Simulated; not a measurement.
# YMg3 (Fm-3m): comparison of functionals at one structure from a Python script

Aim: a comparison of functionals at one structure, for YMg3 (Fm-3m), run from a script.

All numbers are computed with an electronic-structure code, driven from Python. The levels of theory stand in the script.

## (1) Starting point

It takes space group Fm-3m (No. 225, cubic). The conventional cell has a = 7.300 Å, b = 7.300 Å, c = 7.300 Å, α = 90.00°, β = 90.00°, γ = 90.00°. Y (site symmetry m-3m) is surrounded by 8 Mg at 3.16 Å. Mg (site symmetry -43m) is surrounded by 4 Y at 3.16 Å and 4 Mg at 3.16 Å. Around Mg (site symmetry m-3m) lie 8 Mg at 3.16 Å.

The script holds or builds the structure itself.

## (2) The code

Contents of ymg3.py:

```python
# -*- coding: utf-8 -*-
"""One structure of YMg3 under several functionals."""

import dft as az
import pandas as pd

config = {
    "ecut": 300,
    "k_length": 27,
    "sigma": 0.05,
}

lattice = az.Lattice.of(
    (0.0, 3.649783, 3.649783),
    (3.649783, 0.0, 3.649783),
    (3.649783, 3.649783, 0.0),
)
sites = [
    ("Y", (0.0, 0.0, 0.0)),
    ("Mg", (0.25, 0.25, 0.25)),
    ("Mg", (0.5, 0.5, 0.5)),
    ("Mg", (0.75, 0.75, 0.75)),
]
xtal = az.Crystal(lattice=lattice)
for symbol, position in sites:
    xtal = xtal.atom(symbol, position)

model = xtal.calculation()
model = model.basis(config["ecut"])
model = model.kpoints(length=config["k_length"])
model = model.scf(self_checks="high")
model = model.occupations(az.OccupationsMethod.GAUSSIAN, width=config["sigma"])
model = model.eigensolver("davidson")
model = model.mixing("msr1", preconditioner="kerker")
model = model.stress()

rows = []
for value in ["blyp", "r2scan", "pbesol"]:
    summary = model.functional(value).run(threads=1).report
    rows.append((value, summary["free_energy_ev"] / len(summary["lattice"]["sites"]), summary["n_iterations"], sum(summary["stress_gpa"][i][i] for i in range(3)) / 3, summary["n_kpoints"]))

table = pd.DataFrame(rows, columns=["functional", "F/atom (eV)", "iterations", "P (GPa)", "k-points"])
print(table.round(5).to_string(index=False))
```

## (3) Running it

Command:

```console
python ymg3.py
```

What it wrote:

```text
DeckWarning: basis.ecutwfc = 300 eV is below the records' recommended 420 eV, and the density's cutoff is lower with it unless basis.ecutrho_ratio is high enough to keep the records' density cutoff: compare with a run at a higher cutoff
DeckWarning: basis.ecutwfc = 300 eV is below the records' recommended 500 eV, and the density's cutoff is lower with it unless basis.ecutrho_ratio is high enough to keep the records' density cutoff: compare with a run at a higher cutoff
functional  F/atom (eV)  iterations  P (GPa)  k-points
      blyp  -2410.43273           6  1.11925        16
    r2scan  -2409.81649           7  0.16184        16
    pbesol  -2382.88186           6 -0.72626        16
```

(Warnings from the package without file and line.)

It took 3.1 s on 1 thread of AMD EPYC 9R05 (Zen 5), shared host; peak memory 0.53 GiB.

## (4) Run by run

The 3 runs, in the order started:

| run | functional | energy (eV/atom) | pressure (GPa) | SCF cycles | CPU time (s) |
| --- | --- | --- | --- | --- | --- |
| 1 | blyp | -2410.4327 | 1.12 | 6 | 0.51 |
| 2 | r2scan | -2409.8165 | 0.16 | 7 | 1 |
| 3 | pbesol | -2382.8819 | -0.73 | 6 | 0.47 |

Energies are free energies F = E - TS of the smeared occupations. Totals hang on functional and potentials, so only runs at one level compare.

## (5) What came out

| quantity | value |
| --- | --- |
| runs compared | 3 |

In words: Runs 1, 2, 3: each has a cutoff far under the recommended one, so what rests on them isn't a property of the system. From lowest to highest: PBEsol (-0.7 GPa), r2SCAN (0.2 GPa) and BLYP (1.1 GPa). At a fixed cell a lower pressure usually means a smaller equilibrium volume, so PBEsol prefers the smallest cell and BLYP the largest. What to keep in mind:
- The cutoff lies under the one recommended for these potentials.
- The mesh is modest for a metal, so energies can be off by several to tens of meV an atom and pressures by half a GPa or more; differences at equal mesh fare better.
- This cell is a computed structure, which may not be the phase found in nature.
- Total energies of different functionals can't be compared; pressures, moments and gaps at this one structure can.
